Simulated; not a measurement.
# AlGaH (quartet): one geometry, many settings at distance Ga2–H3 = 1.673 Å, part 2 of 2

Gaussian basis; the settings change from run to run. Earlier steps stand in the parts before.

**6. HF/6-31G**

in.yaml reads:

```yaml
crystal:
  periodic: [false, false, false]
  atoms:
    - {symbol: Al, position_ang: [0.000000, 0.000000, 2.096600]}
    - {symbol: Ga, position_ang: [0.000000, 0.000000, -0.211800]}
    - {symbol: H, position_ang: [0.000000, 0.000000, -1.884800]}
basis:
  gaussian: {orbitals: 6-31G}
magnetization: {spin_polarized: false, initial_magnetization: 3}
hamiltonian: {xc: hf, pseudopotentials: {relativity: scalar}}
output: {orbitals: {seedname: orbitals}}
```

Command:

```bash
> dft run in.yaml --threads 1 --pin off --events-out ev --progress --plain --max-ram 2393MiB
```

Output:

```text
Functional definition: HF
  name "HF"
  cite "Fock, Z. Phys. 61, 126 (1930) doi:10.1007/BF01340294"
  parent pbe
  exchange = exact_x
  correlation = 0
424 factors; integrals over basis functions are off by at most 4.5e-4 eV
mean field evaluation 1: about -59345.5162 eV, gradient 6.7e0 eV
mean field evaluation 2: about -59345.5478 eV, gradient 6.8e0 eV
mean field evaluation 4: about -59346.3999 eV, gradient 1.7e0 eV
mean field evaluation 8: about -59346.5551 eV, gradient 5.7e-1 eV
mean field evaluation 16: about -59346.5756 eV, gradient 8.3e-5 eV
mean field evaluation 32: about -59345.9521 eV, gradient 5.6e0 eV
mean field -59346.57558709 eV, -2180.9464262717 hartree, gradient 4.1e-5 eV, S^2 3.750000; 0 other end points of the search recorded, 0 dependent functions left out
reference -59346.57558709 eV, -2180.9464262717 hartree; 24, 21 occupied and 20, 23 virtual orbitals, 424 factors
Total energy: -59346.57558709 eV, -2180.9464262717 hartree
Relativity: scalar
```

It took 0.54 s on 1 thread of Arm Neoverse V2, shared host.

**7. MP2 on UHF/def2-SVP**

in.yaml reads:

```yaml
crystal:
  periodic: [false, false, false]
  atoms:
    - {symbol: Al, position_ang: [0.000000, 0.000000, 2.096600]}
    - {symbol: Ga, position_ang: [0.000000, 0.000000, -0.211800]}
    - {symbol: H, position_ang: [0.000000, 0.000000, -1.884800]}
basis:
  gaussian: {orbitals: def2-SVP}
magnetization: {spin_polarized: true, initial_magnetization: 3}
correlation: {method: mp2, electrons: outside_noble_gas}
accuracy: high
```

Same command.

Output:

```text
Functional definition: HF
  name "HF"
  cite "Fock, Z. Phys. 61, 126 (1930) doi:10.1007/BF01340294"
  parent pbe
  exchange = exact_x
  correlation = 0
925 factors; integrals over basis functions are off by at most 4.6e-9 eV
mean field evaluation 1: about -58921.0748 eV, gradient 6.0e0 eV
mean field evaluation 2: about -58921.1003 eV, gradient 6.0e0 eV
mean field evaluation 4: about -58921.9548 eV, gradient 1.5e0 eV
mean field evaluation 8: about -58922.0899 eV, gradient 4.1e-1 eV
mean field evaluation 16: about -58922.1058 eV, gradient 6.7e-6 eV
mean field evaluation 32: about -58922.1056 eV, gradient 5.2e-2 eV
mean field -58922.10583065 eV, -2165.3474504386 hartree, gradient 2.4e-8 eV, S^2 3.760534; 4 other end points of the search recorded, 0 dependent functions left out
19 core orbitals not correlated: weight in the atoms' cores, before any rotation towards them, 0.998 or more for the frozen orbitals, at most 0.001 for the correlated occupied ones
reference -58922.10583065 eV, -2165.3474504386 hartree; 5, 2 occupied and 31, 34 virtual orbitals, 925 factors
second order -2.23520594 eV of doubles, -0.00000000 eV of singles
Total energy: -58924.34103659 eV, -2165.4295927418 hartree
```

Wall time 1.5 s (1 thread of Arm Neoverse V2, shared host).

From the report: ⟨S²⟩ of the determinant 3.761 (pure quartet: 3.75).

**8. BCCD on ROHF/def2-SVPD**

in.yaml reads:

```yaml
crystal:
  periodic: [false, false, false]
  atoms:
    - {symbol: Al, position_ang: [0.000000, 0.000000, 2.096600]}
    - {symbol: Ga, position_ang: [0.000000, 0.000000, -0.211800]}
    - {symbol: H, position_ang: [0.000000, 0.000000, -1.884800]}
basis:
  gaussian: {orbitals: def2-SVPD}
magnetization: {spin_polarized: false, initial_magnetization: 3}
correlation: {method: bccd, electrons: outside_noble_gas}
```

Same command.

Output:

```text
Functional definition: HF
  name "HF"
  cite "Fock, Z. Phys. 61, 126 (1930) doi:10.1007/BF01340294"
  parent pbe
  exchange = exact_x
  correlation = 0
652 factors; integrals over basis functions are off by at most 1.5e-3 eV
mean field evaluation 1: about -58921.1229 eV, gradient 6.7e0 eV
mean field evaluation 2: about -58921.1280 eV, gradient 6.7e0 eV
mean field evaluation 4: about -58921.9604 eV, gradient 1.7e0 eV
mean field evaluation 8: about -58922.0794 eV, gradient 5.4e-1 eV
mean field evaluation 16: about -58922.1044 eV, gradient 1.0e-5 eV
mean field evaluation 32: about -58922.0918 eV, gradient 4.5e-1 eV
mean field evaluation 64: about -58919.9845 eV, gradient 1.6e-1 eV
mean field evaluation 96: about -58917.6301 eV, gradient 9.5e-1 eV
mean field evaluation 128: about -58919.1253 eV, gradient 1.8e-4 eV
mean field evaluation 160: about -58920.1020 eV, gradient 1.5e0 eV
mean field evaluation 192: about -58919.9836 eV, gradient 1.4e-3 eV
mean field evaluation 224: about -58919.0908 eV, gradient 2.3e0 eV
mean field evaluation 256: about -58919.1253 eV, gradient 1.8e-4 eV
mean field -58922.10437180 eV, -2165.3473968268 hartree, gradient 2.4e-6 eV, S^2 3.750000; 6 other end points of the search recorded, 0 dependent functions left out
determinant -58922.10437180 eV, -2165.3473968268 hartree, with singles and doubles -58925.17056043 eV, -2165.4600771806 hartree
determinant -58919.98360796 eV, -2165.2694601933 hartree, with singles and doubles -58922.80194727 eV, -2165.3730322527 hartree
determinant -58919.12532533 eV, -2165.2379188884 hartree, with singles and doubles -58922.48608198 eV, -2165.3614244174 hartree
19 core orbitals not correlated: weight in the atoms' cores, before any rotation towards them, 0.999 or more for the frozen orbitals, at most 0.001 for the correlated occupied ones
reference -58922.10437180 eV, -2165.3473968268 hartree; 5, 2 occupied and 46, 49 virtual orbitals, 652 factors
second order -2.37935306 eV of doubles, -0.02441008 eV of singles
cycle   1  -3.06116510 eV  change   -1.1e-1 eV  update   2.3e-2
cycle   2  -3.06821460 eV  change   -7.0e-3 eV  update   9.9e-3
cycle   3  -3.07106560 eV  change   -2.9e-3 eV  update   5.8e-3
cycle   4  -3.07303524 eV  change   -2.0e-3 eV  update   3.6e-3
cycle   5  -3.07263796 eV  change    4.0e-4 eV  update   1.4e-3
cycle   6  -3.07242630 eV  change    2.1e-4 eV  update   4.0e-4
cycle   7  -3.07247672 eV  change   -5.0e-5 eV  update   1.2e-4
cycle   8  -3.07248139 eV  change   -4.7e-6 eV  update   4.0e-5
cycle   9  -3.07247803 eV  change    3.4e-6 eV  update   1.5e-5
cycle  10  -3.07247753 eV  change    5.0e-7 eV  update   7.8e-6
Total energy: -58925.17684933 eV, -2165.4603082936 hartree
```

Wall time 7.5 s (1 thread of Arm Neoverse V2, shared host).

From the report: correlation -3.0725 eV; largest double amplitude 0.07.

**9. CCSD(T) on ROHF/aug-cc-pVDZ**

Changes to in.yaml since step 8:

```diff
@@ -7,4 +7,4 @@
 basis:
-  gaussian: {orbitals: def2-SVPD}
+  gaussian: {orbitals: aug-cc-pVDZ}
 magnetization: {spin_polarized: false, initial_magnetization: 3}
-correlation: {method: bccd, electrons: outside_noble_gas}
+correlation: {method: ccsd_t, electrons: outside_noble_gas, diis_vectors: 12}
```

Launched as before.

Output:

```text
Functional definition: HF
  name "HF"
  cite "Fock, Z. Phys. 61, 126 (1930) doi:10.1007/BF01340294"
  parent pbe
  exchange = exact_x
  correlation = 0
766 factors; integrals over basis functions are off by at most 9.0e-4 eV
mean field evaluation 1: about -58929.0741 eV, gradient 5.9e0 eV
mean field evaluation 2: about -58929.0767 eV, gradient 5.9e0 eV
mean field evaluation 4: about -58930.0226 eV, gradient 1.6e0 eV
mean field evaluation 8: about -58930.1622 eV, gradient 3.5e-1 eV
mean field evaluation 16: about -58930.1722 eV, gradient 2.8e-6 eV
mean field evaluation 32: about -58929.2023 eV, gradient 3.7e0 eV
mean field evaluation 64: about -58925.6592 eV, gradient 1.1e0 eV
mean field evaluation 96: about -58928.0640 eV, gradient 3.3e-1 eV
mean field evaluation 128: about -58928.0606 eV, gradient 1.2e-3 eV
mean field -58930.17224495 eV, -2165.6438856967 hartree, gradient 2.8e-6 eV, S^2 3.750000; 3 other end points of the search recorded, 0 dependent functions left out
mean field evaluation 160: about -58930.1880 eV, gradient 6.1e-1 eV
determinant -58930.17224495 eV, -2165.6438856967 hartree, with singles and doubles -58933.24191127 eV, -2165.7566938529 hartree
determinant -58928.06056228 eV, -2165.5662827898 hartree, with singles and doubles -58930.87188542 eV, -2165.6695970097 hartree
19 core orbitals not correlated: weight in the atoms' cores, before any rotation towards them, 0.999 or more for the frozen orbitals, at most 0.001 for the correlated occupied ones
reference -58930.17224495 eV, -2165.6438856967 hartree; 5, 2 occupied and 48, 51 virtual orbitals, 766 factors
second order -2.37010983 eV of doubles, -0.02430572 eV of singles
cycle   1  -3.06334275 eV  change   -9.5e-2 eV  update   2.2e-2
cycle   2  -3.07385436 eV  change   -1.1e-2 eV  update   8.3e-3
cycle   3  -3.07897018 eV  change   -5.1e-3 eV  update   3.7e-3
cycle   4  -3.08209905 eV  change   -3.1e-3 eV  update   2.2e-3
cycle   5  -3.08338976 eV  change   -1.3e-3 eV  update   9.8e-4
cycle   6  -3.08373764 eV  change   -3.5e-4 eV  update   3.4e-4
cycle   7  -3.08378914 eV  change   -5.1e-5 eV  update   1.0e-4
cycle   8  -3.08378339 eV  change    5.7e-6 eV  update   3.3e-5
cycle   9  -3.08378474 eV  change   -1.4e-6 eV  update   1.4e-5
cycle  10  -3.08378636 eV  change   -1.6e-6 eV  update   6.7e-6
perturbative correction -0.14587763 eV, -0.0053609039 hartree
Total energy: -58933.40190894 eV, -2165.7625736591 hartree
```

It took 6.5 s on 1 thread of Arm Neoverse V2, shared host.

From the report: correlation -3.2297 eV; T1 0.039; largest double amplitude 0.05.

**10. NEVPT2(9,7)/6-31G**

Changes to in.yaml since step 9:

```diff
@@ -7,4 +7,6 @@
 basis:
-  gaussian: {orbitals: aug-cc-pVDZ}
+  gaussian: {orbitals: 6-31G}
 magnetization: {spin_polarized: false, initial_magnetization: 3}
-correlation: {method: ccsd_t, electrons: outside_noble_gas, diis_vectors: 12}
+correlation: {method: sc_nevpt2, electrons: valence, active_space: {window: {electrons: 9, orbitals: 7}}}
+accuracy: high
+scf: {lower_state_search: full}
```

Launched as before.

Output:

```text
Functional definition: HF
  name "HF"
  cite "Fock, Z. Phys. 61, 126 (1930) doi:10.1007/BF01340294"
  parent pbe
  exchange = exact_x
  correlation = 0
749 factors; integrals over basis functions are off by at most 7.3e-9 eV
mean field evaluation 1: about -58920.3085 eV, gradient 6.2e0 eV
mean field evaluation 2: about -58920.3588 eV, gradient 6.3e0 eV
mean field evaluation 4: about -58921.2227 eV, gradient 1.9e0 eV
mean field evaluation 8: about -58921.3845 eV, gradient 5.2e-1 eV
mean field evaluation 16: about -58921.4037 eV, gradient 1.8e-8 eV
mean field evaluation 32: about -58921.3902 eV, gradient 4.8e-1 eV
mean field evaluation 64: about -58921.4037 eV, gradient 4.8e-3 eV
mean field evaluation 96: about -58921.2470 eV, gradient 1.0e0 eV
mean field evaluation 128: about -58921.4037 eV, gradient 1.8e-8 eV
mean field -58921.40374900 eV, -2165.3216494138 hartree, gradient 1.6e-8 eV, S^2 3.750000; 7 other end points of the search recorded, 0 dependent functions left out
reference -58921.40374900 eV, -2165.3216494138 hartree; 24, 21 occupied and 20, 23 virtual orbitals, 749 factors
state -58921.66009801 eV, -2165.3310700662 hartree
state -58921.66009801 eV, -2165.3310700662 hartree; corrected -58927.33020043 eV, -2165.5394424868 hartree
WARN: 1 active orbitals are nearly empty or full. The corrections depend on them more than the energy does, and are more stable in an active space without them
Total energy: -58927.33020043 eV, -2165.5394424868 hartree
```

Wall time 6 s (1 thread of Arm Neoverse V2, shared host).

From the report: 124 determinants; active occupations 2.00, 2.00, 1.98, 1.01, 1.00, 0.99, 0.03. The report marks this result as in doubt.

**11. The runs in one table**

Where basis and cores are those of an earlier FCI/6-31G run (-58923.4015 eV), and the state is the same kind, the miss against it is given. † marks a result that the program doubts.

| level | correlated | functions | energy (eV) | from FCI (meV) | time |
| --- | --- | --- | --- | --- | --- |
| NEVPT2(5,8)/6-31G | outside noble gas | 44 | -58923.0418 | 359.7 | 5.5 s |
| MRCISD+Q(5,5)/6-31G (mean of several states) | outside noble gas | 44 | -58921.4007 |  | 2.6 s |
| CCSD/6-31G (beside a point charge, on r2SCAN orbitals) | outside noble gas | 44 | -58923.4462 |  | 2.2 s |
| MP2 on UHF/6-31G | all | 44 | -58928.8109 |  | 0.48 s |
| HF/6-31G (relativity set) |  | 44 | -59346.5756 |  | 0.54 s |
| MP2 on UHF/def2-SVP | outside noble gas | 55 | -58924.3410 |  | 1.5 s |
| BCCD on ROHF/def2-SVPD | outside noble gas | 70 | -58925.1768 |  | 7.5 s |
| CCSD(T) on ROHF/aug-cc-pVDZ | outside noble gas | 72 | -58933.4019 |  | 6.5 s |
| NEVPT2(9,7)/6-31G † | valence | 44 | -58927.3302 |  | 6 s |

**12. Results**

This closing draws on all 2 parts.

```
quantity                          value
    runs                              9
quickest       MP2 on UHF/6-31G, 0.48 s
 slowest  BCCD on ROHF/def2-SVPD, 7.5 s
```

In words: Total energies in different bases, with other cores or another treatment of relativity can't be set against each other. BCCD on ROHF/def2-SVPD took 16 times as long as MP2 on UHF/6-31G; the jobs differ in more than the method.
